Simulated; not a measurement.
**BeGeH (doublet): PBE, BLYP, r2SCAN, B97M-V, PBE0, B3LYP, wB97M-V, B2PLYP over vertical spin and charge gaps, def2-QZVPP**

Aim: run BeGeH (doublet) with these functionals over vertical spin and charge gaps, and hold them against the top wave-function level at the same points.

Program: an electronic-structure code, Gaussian basis. Level of theory: def2-QZVPP, all electrons in the functionals, frozen cores in the correlation of double hybrids and RPA. These are calculated values, not measurements.

Plan: PBE, BLYP, r2SCAN, B97M-V, PBE0, B3LYP, wB97M-V, B2PLYP, at charge 0, doublet; charge 0, quartet; charge 1, singlet; charge 1, triplet.

8 further runs of the same task are left out: 8 set aside as unsound or not needed.

### 1 The system

The geometry is a PBE0/def2-TZVP stationary point (not a proven minimum). No spin-orbit coupling is included. The filled d shell of Ge may be among the frozen orbitals whatever the setting's name suggests.

3 atoms, charge 0, spin multiplicity 2.

Atoms are counted from 1 here; the program's logs count them from 0.

Bond lengths: Be2–H3 1.345 Å.

As a file:

```xyz
3
BeGeH
Ge    0.0000    0.0000    1.9587
Be    0.0000    0.0000   -0.3067
H     0.0000    0.0000   -1.6520
```

No dispersion term is added; B97M-V, wB97M-V hold VV10 nonlocal correlation. B3LYP takes the VWN-RPA correlation.

The geometry shown and the zero of energy belong to the point charge 0, doublet. The yardstick, RCCSD(T), and other wave-function levels (R restricted, U unrestricted, valence and pair active spaces) come from earlier runs.

### 2 PBE, charge 0, doublet

File in.yaml:

```yaml
crystal:
  periodic: [false, false, false]
  atoms:
    - {symbol: Ge, position_ang: [0.000000, 0.000000, 1.958676]}
    - {symbol: Be, position_ang: [0.000000, 0.000000, -0.306700]}
    - {symbol: H, position_ang: [0.000000, 0.000000, -1.651976]}
basis:
  gaussian: {orbitals: "def2-QZVPP.json"}
magnetization: {spin_polarized: true, initial_magnetization: 1}
hamiltonian: {xc: {name: PBE}}
output: {orbitals: {seedname: orbitals}}
```

On the command line:

```bash
> dft run in.yaml --threads 1 --pin off --events-out ev --progress --plain --max-ram 2393MiB
```

What it wrote, cut to the lines that bear on the results:

```text
Functional definition: PBE
  name "PBE"
  cite "Perdew, Burke & Ernzerhof, Phys. Rev. Lett. 77, 3865 (1996) doi:10.1103/PhysRevLett.77.3865"
  parent pbe
[...]
731 factors; their error is unknown
[...]
mean field -56925.09815461 eV, -2091.9587719646 hartree, gradient 1.6e-5 eV, S^2 1.008909; 13 other end points of the search recorded, 0 dependent functions left out
reference -56925.09819475 eV, -2091.9587734398 hartree; 19, 18 occupied and 136, 137 virtual orbitals, 731 factors
Total energy: -56925.09819475 eV, -2091.9587734398 hartree
```

Wall time 17 s (1 thread of Arm Neoverse V2, shared host); peak memory 0.27 GiB.

From the report: ⟨S²⟩ of the determinant 1.009 (pure doublet: 0.75).

### 3 PBE, charge 0, quartet

Edit in.yaml of step 2 so:

```diff
@@ -8,3 +8,3 @@
   gaussian: {orbitals: "def2-QZVPP.json"}
-magnetization: {spin_polarized: true, initial_magnetization: 1}
+magnetization: {spin_polarized: true, initial_magnetization: 3}
 hamiltonian: {xc: {name: PBE}}
```

Same command.

What it wrote, cut to the lines that bear on the results:

```text
Functional definition: PBE
  name "PBE"
  cite "Perdew, Burke & Ernzerhof, Phys. Rev. Lett. 77, 3865 (1996) doi:10.1103/PhysRevLett.77.3865"
  parent pbe
[...]
731 factors; their error is unknown
[...]
mean field -56924.91941826 eV, -2091.9522035247 hartree, gradient 3.7e-5 eV, S^2 3.751408; 0 other end points of the search recorded, 0 dependent functions left out
reference -56924.91946096 eV, -2091.9522050942 hartree; 20, 17 occupied and 135, 138 virtual orbitals, 731 factors
Total energy: -56924.91946096 eV, -2091.9522050942 hartree
```

Wall time 2.4 s (1 thread of Arm Neoverse V2, shared host).

From the report: ⟨S²⟩ of the determinant 3.751 (pure quartet: 3.75).

From charge 0, doublet: +4.1 kcal/mol.

### 4 PBE, charge 1, singlet

Edit in.yaml of step 3 so:

```diff
@@ -8,3 +8,4 @@
   gaussian: {orbitals: "def2-QZVPP.json"}
-magnetization: {spin_polarized: true, initial_magnetization: 3}
+total_charge: 1
+magnetization: {spin_polarized: true, initial_magnetization: 0}
 hamiltonian: {xc: {name: PBE}}
```

Same command.

What it wrote, cut to the lines that bear on the results:

```text
Functional definition: PBE
  name "PBE"
  cite "Perdew, Burke & Ernzerhof, Phys. Rev. Lett. 77, 3865 (1996) doi:10.1103/PhysRevLett.77.3865"
  parent pbe
[...]
731 factors; their error is unknown
[...]
mean field -56917.22362793 eV, -2091.6693884464 hartree, gradient 2.4e-5 eV, S^2 0.277374; 15 other end points of the search recorded, 0 dependent functions left out
reference -56917.22367231 eV, -2091.6693900775 hartree; 18, 18 occupied and 137, 137 virtual orbitals, 731 factors
Total energy: -56917.22367231 eV, -2091.6693900775 hartree
```

It took 19 s on 1 thread of Arm Neoverse V2, shared host; peak memory 0.27 GiB.

From the report: ⟨S²⟩ of the determinant 0.277 (pure singlet: 0.00).

From charge 0, doublet: +181.6 kcal/mol.

### 5 PBE, charge 1, triplet

Edit in.yaml of step 4 so:

```diff
@@ -9,3 +9,3 @@
 total_charge: 1
-magnetization: {spin_polarized: true, initial_magnetization: 0}
+magnetization: {spin_polarized: true, initial_magnetization: 2}
 hamiltonian: {xc: {name: PBE}}
```

Same command.

What it wrote, cut to the lines that bear on the results:

```text
Functional definition: PBE
  name "PBE"
  cite "Perdew, Burke & Ernzerhof, Phys. Rev. Lett. 77, 3865 (1996) doi:10.1103/PhysRevLett.77.3865"
  parent pbe
[...]
731 factors; their error is unknown
[...]
mean field -56916.77510635 eV, -2091.6529055826 hartree, gradient 1.8e-5 eV, S^2 2.002646; 4 other end points of the search recorded, 0 dependent functions left out
reference -56916.77515199 eV, -2091.6529072599 hartree; 19, 17 occupied and 136, 138 virtual orbitals, 731 factors
Total energy: -56916.77515199 eV, -2091.6529072599 hartree
```

Run time: 8.5 s. Hardware: 1 thread of Arm Neoverse V2, shared host; peak memory 0.27 GiB.

From the report: ⟨S²⟩ of the determinant 2.003 (pure triplet: 2.00).

From charge 0, doublet: +191.9 kcal/mol.

### 6 BLYP, charge 0, doublet

Edit in.yaml of step 5 so:

```diff
@@ -8,5 +8,3 @@
   gaussian: {orbitals: "def2-QZVPP.json"}
-total_charge: 1
-magnetization: {spin_polarized: true, initial_magnetization: 2}
-hamiltonian: {xc: {name: PBE}}
-output: {orbitals: {seedname: orbitals}}
+magnetization: {spin_polarized: true, initial_magnetization: 1}
+hamiltonian: {xc: {name: BLYP}}
```

Launched as before.

What it wrote, cut to the lines that bear on the results:

```text
Functional definition: BLYP
  name "BLYP"
  cite "Becke, Phys. Rev. A 38, 3098 (1988) doi:10.1103/PhysRevA.38.3098"
  cite "Lee, Yang & Parr, Phys. Rev. B 37, 785 (1988) doi:10.1103/PhysRevB.37.785"
[...]
731 factors; their error is unknown
[...]
mean field -56936.26570994 eV, -2092.3691720533 hartree, gradient 9.8e-6 eV, S^2 0.834568; 15 other end points of the search recorded, 0 dependent functions left out
reference -56936.26598713 eV, -2092.3691822398 hartree; 19, 18 occupied and 136, 137 virtual orbitals, 731 factors
Total energy: -56936.26598713 eV, -2092.3691822398 hartree
```

Run time: 24 s. Hardware: 1 thread of Arm Neoverse V2, shared host; peak memory 0.29 GiB.

From the report: ⟨S²⟩ of the determinant 0.835 (pure doublet: 0.75).

### 7 BLYP, charge 0, quartet

Edit in.yaml of step 6 so:

```diff
@@ -8,3 +8,3 @@
   gaussian: {orbitals: "def2-QZVPP.json"}
-magnetization: {spin_polarized: true, initial_magnetization: 1}
+magnetization: {spin_polarized: true, initial_magnetization: 3}
 hamiltonian: {xc: {name: BLYP}}
```

Launched as before.

What it wrote, cut to the lines that bear on the results:

```text
Functional definition: BLYP
  name "BLYP"
  cite "Becke, Phys. Rev. A 38, 3098 (1988) doi:10.1103/PhysRevA.38.3098"
  cite "Lee, Yang & Parr, Phys. Rev. B 37, 785 (1988) doi:10.1103/PhysRevB.37.785"
[...]
731 factors; their error is unknown
[...]
mean field -56935.87165868 eV, -2092.3546909366 hartree, gradient 7.1e-5 eV, S^2 3.750929; 0 other end points of the search recorded, 0 dependent functions left out
reference -56935.87193458 eV, -2092.3547010756 hartree; 20, 17 occupied and 135, 138 virtual orbitals, 731 factors
Total energy: -56935.87193458 eV, -2092.3547010756 hartree
```

Run time: 2.6 s. Hardware: 1 thread of Arm Neoverse V2, shared host.

From the report: ⟨S²⟩ of the determinant 3.751 (pure quartet: 3.75).

From charge 0, doublet: +9.1 kcal/mol.

### 8 BLYP, charge 1, singlet

Edit in.yaml of step 7 so:

```diff
@@ -8,3 +8,4 @@
   gaussian: {orbitals: "def2-QZVPP.json"}
-magnetization: {spin_polarized: true, initial_magnetization: 3}
+total_charge: 1
+magnetization: {spin_polarized: true, initial_magnetization: 0}
 hamiltonian: {xc: {name: BLYP}}
```

Launched as before.

What it wrote, cut to the lines that bear on the results:

```text
Functional definition: BLYP
  name "BLYP"
  cite "Becke, Phys. Rev. A 38, 3098 (1988) doi:10.1103/PhysRevA.38.3098"
  cite "Lee, Yang & Parr, Phys. Rev. B 37, 785 (1988) doi:10.1103/PhysRevB.37.785"
[...]
731 factors; their error is unknown
[...]
mean field -56928.58246671 eV, -2092.0868180723 hartree, gradient 2.1e-5 eV, S^2 0.179895; 17 other end points of the search recorded, 0 dependent functions left out
reference -56928.58276802 eV, -2092.0868291456 hartree; 18, 18 occupied and 137, 137 virtual orbitals, 731 factors
Total energy: -56928.58276802 eV, -2092.0868291456 hartree
```

Run time: 25 s. Hardware: 1 thread of Arm Neoverse V2, shared host; peak memory 0.3 GiB.

From the report: ⟨S²⟩ of the determinant 0.180 (pure singlet: 0.00).

From charge 0, doublet: +177.2 kcal/mol.

### 9 BLYP, charge 1, triplet

Edit in.yaml of step 8 so:

```diff
@@ -9,3 +9,3 @@
 total_charge: 1
-magnetization: {spin_polarized: true, initial_magnetization: 0}
+magnetization: {spin_polarized: true, initial_magnetization: 2}
 hamiltonian: {xc: {name: BLYP}}
```

Same command.

What it wrote, cut to the lines that bear on the results:

```text
Functional definition: BLYP
  name "BLYP"
  cite "Becke, Phys. Rev. A 38, 3098 (1988) doi:10.1103/PhysRevA.38.3098"
  cite "Lee, Yang & Parr, Phys. Rev. B 37, 785 (1988) doi:10.1103/PhysRevB.37.785"
[...]
731 factors; their error is unknown
[...]
mean field -56928.01599780 eV, -2092.0660007239 hartree, gradient 1.7e-5 eV, S^2 2.002365; 5 other end points of the search recorded, 0 dependent functions left out
reference -56928.01629109 eV, -2092.0660115023 hartree; 19, 17 occupied and 136, 138 virtual orbitals, 731 factors
Total energy: -56928.01629109 eV, -2092.0660115023 hartree
```

It took 10 s on 1 thread of Arm Neoverse V2, shared host; peak memory 0.26 GiB.

From the report: ⟨S²⟩ of the determinant 2.002 (pure triplet: 2.00).

From charge 0, doublet: +190.2 kcal/mol.

### 10 r2SCAN, charge 0, doublet

Edit in.yaml of step 9 so:

```diff
@@ -8,4 +8,3 @@
   gaussian: {orbitals: "def2-QZVPP.json"}
-total_charge: 1
-magnetization: {spin_polarized: true, initial_magnetization: 2}
-hamiltonian: {xc: {name: BLYP}}
+magnetization: {spin_polarized: true, initial_magnetization: 1}
+hamiltonian: {xc: {name: r2SCAN}}
```

The command is unchanged.

What it wrote, cut to the lines that bear on the results:

```text
Functional definition: r2SCAN
  name "r2SCAN"
  cite "Furness, Kaplan, Ning, Perdew & Sun, J. Phys. Chem. Lett. 11, 8208 (2020) doi:10.1021/acs.jpclett.0c02405"
  cite "Furness, Kaplan, Ning, Perdew & Sun, J. Phys. Chem. Lett. 11, 9248 (2020) doi:10.1021/acs.jpclett.0c03077"
  parent r2scan
[...]
731 factors; their error is unknown
[...]
mean field -56933.93189128 eV, -2092.2834057994 hartree, gradient 2.0e-5 eV, S^2 1.306247; 13 other end points of the search recorded, 0 dependent functions left out
reference -56933.93191002 eV, -2092.2834064882 hartree; 19, 18 occupied and 136, 137 virtual orbitals, 731 factors
Total energy: -56933.93191002 eV, -2092.2834064882 hartree
```

It took 39 s on 1 thread of Arm Neoverse V2, shared host; peak memory 0.32 GiB.

From the report: ⟨S²⟩ of the determinant 1.306 (pure doublet: 0.75). The determinant of r2SCAN (⟨S²⟩ 1.31) is far from a pure spin state, so its energy mixes those of several spin states; that is harmless only where they are near-degenerate.

### 11 r2SCAN, charge 0, quartet

Edit in.yaml of step 10 so:

```diff
@@ -8,3 +8,3 @@
   gaussian: {orbitals: "def2-QZVPP.json"}
-magnetization: {spin_polarized: true, initial_magnetization: 1}
+magnetization: {spin_polarized: true, initial_magnetization: 3}
 hamiltonian: {xc: {name: r2SCAN}}
```

The command is unchanged.

What it wrote, cut to the lines that bear on the results:

```text
Functional definition: r2SCAN
  name "r2SCAN"
  cite "Furness, Kaplan, Ning, Perdew & Sun, J. Phys. Chem. Lett. 11, 8208 (2020) doi:10.1021/acs.jpclett.0c02405"
  cite "Furness, Kaplan, Ning, Perdew & Sun, J. Phys. Chem. Lett. 11, 9248 (2020) doi:10.1021/acs.jpclett.0c03077"
  parent r2scan
[...]
731 factors; their error is unknown
[...]
mean field -56933.83008578 eV, -2092.2796645164 hartree, gradient 2.4e-5 eV, S^2 3.753244; 0 other end points of the search recorded, 0 dependent functions left out
reference -56933.83010447 eV, -2092.2796652030 hartree; 20, 17 occupied and 135, 138 virtual orbitals, 731 factors
Total energy: -56933.83010447 eV, -2092.2796652030 hartree
```

It took 6 s on 1 thread of Arm Neoverse V2, shared host.

From the report: ⟨S²⟩ of the determinant 3.753 (pure quartet: 3.75).

From charge 0, doublet: +2.3 kcal/mol.

### 12 r2SCAN, charge 1, singlet

Edit in.yaml of step 11 so:

```diff
@@ -8,3 +8,4 @@
   gaussian: {orbitals: "def2-QZVPP.json"}
-magnetization: {spin_polarized: true, initial_magnetization: 3}
+total_charge: 1
+magnetization: {spin_polarized: true, initial_magnetization: 0}
 hamiltonian: {xc: {name: r2SCAN}}
```

Launched as before.

What it wrote, cut to the lines that bear on the results:

```text
Functional definition: r2SCAN
  name "r2SCAN"
  cite "Furness, Kaplan, Ning, Perdew & Sun, J. Phys. Chem. Lett. 11, 8208 (2020) doi:10.1021/acs.jpclett.0c02405"
  cite "Furness, Kaplan, Ning, Perdew & Sun, J. Phys. Chem. Lett. 11, 9248 (2020) doi:10.1021/acs.jpclett.0c03077"
  parent r2scan
[...]
731 factors; their error is unknown
[...]
mean field -56925.87989577 eV, -2091.9875004225 hartree, gradient 4.4e-5 eV, S^2 0.535369; 15 other end points of the search recorded, 0 dependent functions left out
reference -56925.87991414 eV, -2091.9875010972 hartree; 18, 18 occupied and 137, 137 virtual orbitals, 731 factors
Total energy: -56925.87991414 eV, -2091.9875010972 hartree
```

Wall time 46 s (1 thread of Arm Neoverse V2, shared host); peak memory 0.33 GiB.

From the report: ⟨S²⟩ of the determinant 0.535 (pure singlet: 0.00). The determinant of r2SCAN (⟨S²⟩ 0.54) is far from a pure spin state, so its energy mixes those of several spin states; that is harmless only where they are near-degenerate.

From charge 0, doublet: +185.7 kcal/mol.

### 13 r2SCAN, charge 1, triplet

Edit in.yaml of step 12 so:

```diff
@@ -9,3 +9,3 @@
 total_charge: 1
-magnetization: {spin_polarized: true, initial_magnetization: 0}
+magnetization: {spin_polarized: true, initial_magnetization: 2}
 hamiltonian: {xc: {name: r2SCAN}}
```

The command is unchanged.

What it wrote, cut to the lines that bear on the results:

```text
Functional definition: r2SCAN
  name "r2SCAN"
  cite "Furness, Kaplan, Ning, Perdew & Sun, J. Phys. Chem. Lett. 11, 8208 (2020) doi:10.1021/acs.jpclett.0c02405"
  cite "Furness, Kaplan, Ning, Perdew & Sun, J. Phys. Chem. Lett. 11, 9248 (2020) doi:10.1021/acs.jpclett.0c03077"
  parent r2scan
[...]
731 factors; their error is unknown
[...]
mean field -56925.54062232 eV, -2091.9750323528 hartree, gradient 4.1e-5 eV, S^2 2.007239; 3 other end points of the search recorded, 0 dependent functions left out
reference -56925.54064033 eV, -2091.9750330147 hartree; 19, 17 occupied and 136, 138 virtual orbitals, 731 factors
Total energy: -56925.54064033 eV, -2091.9750330147 hartree
```

It took 9.5 s on 1 thread of Arm Neoverse V2, shared host; peak memory 0.25 GiB.

From the report: ⟨S²⟩ of the determinant 2.007 (pure triplet: 2.00).

From charge 0, doublet: +193.5 kcal/mol.

[end of part 1 of 3]
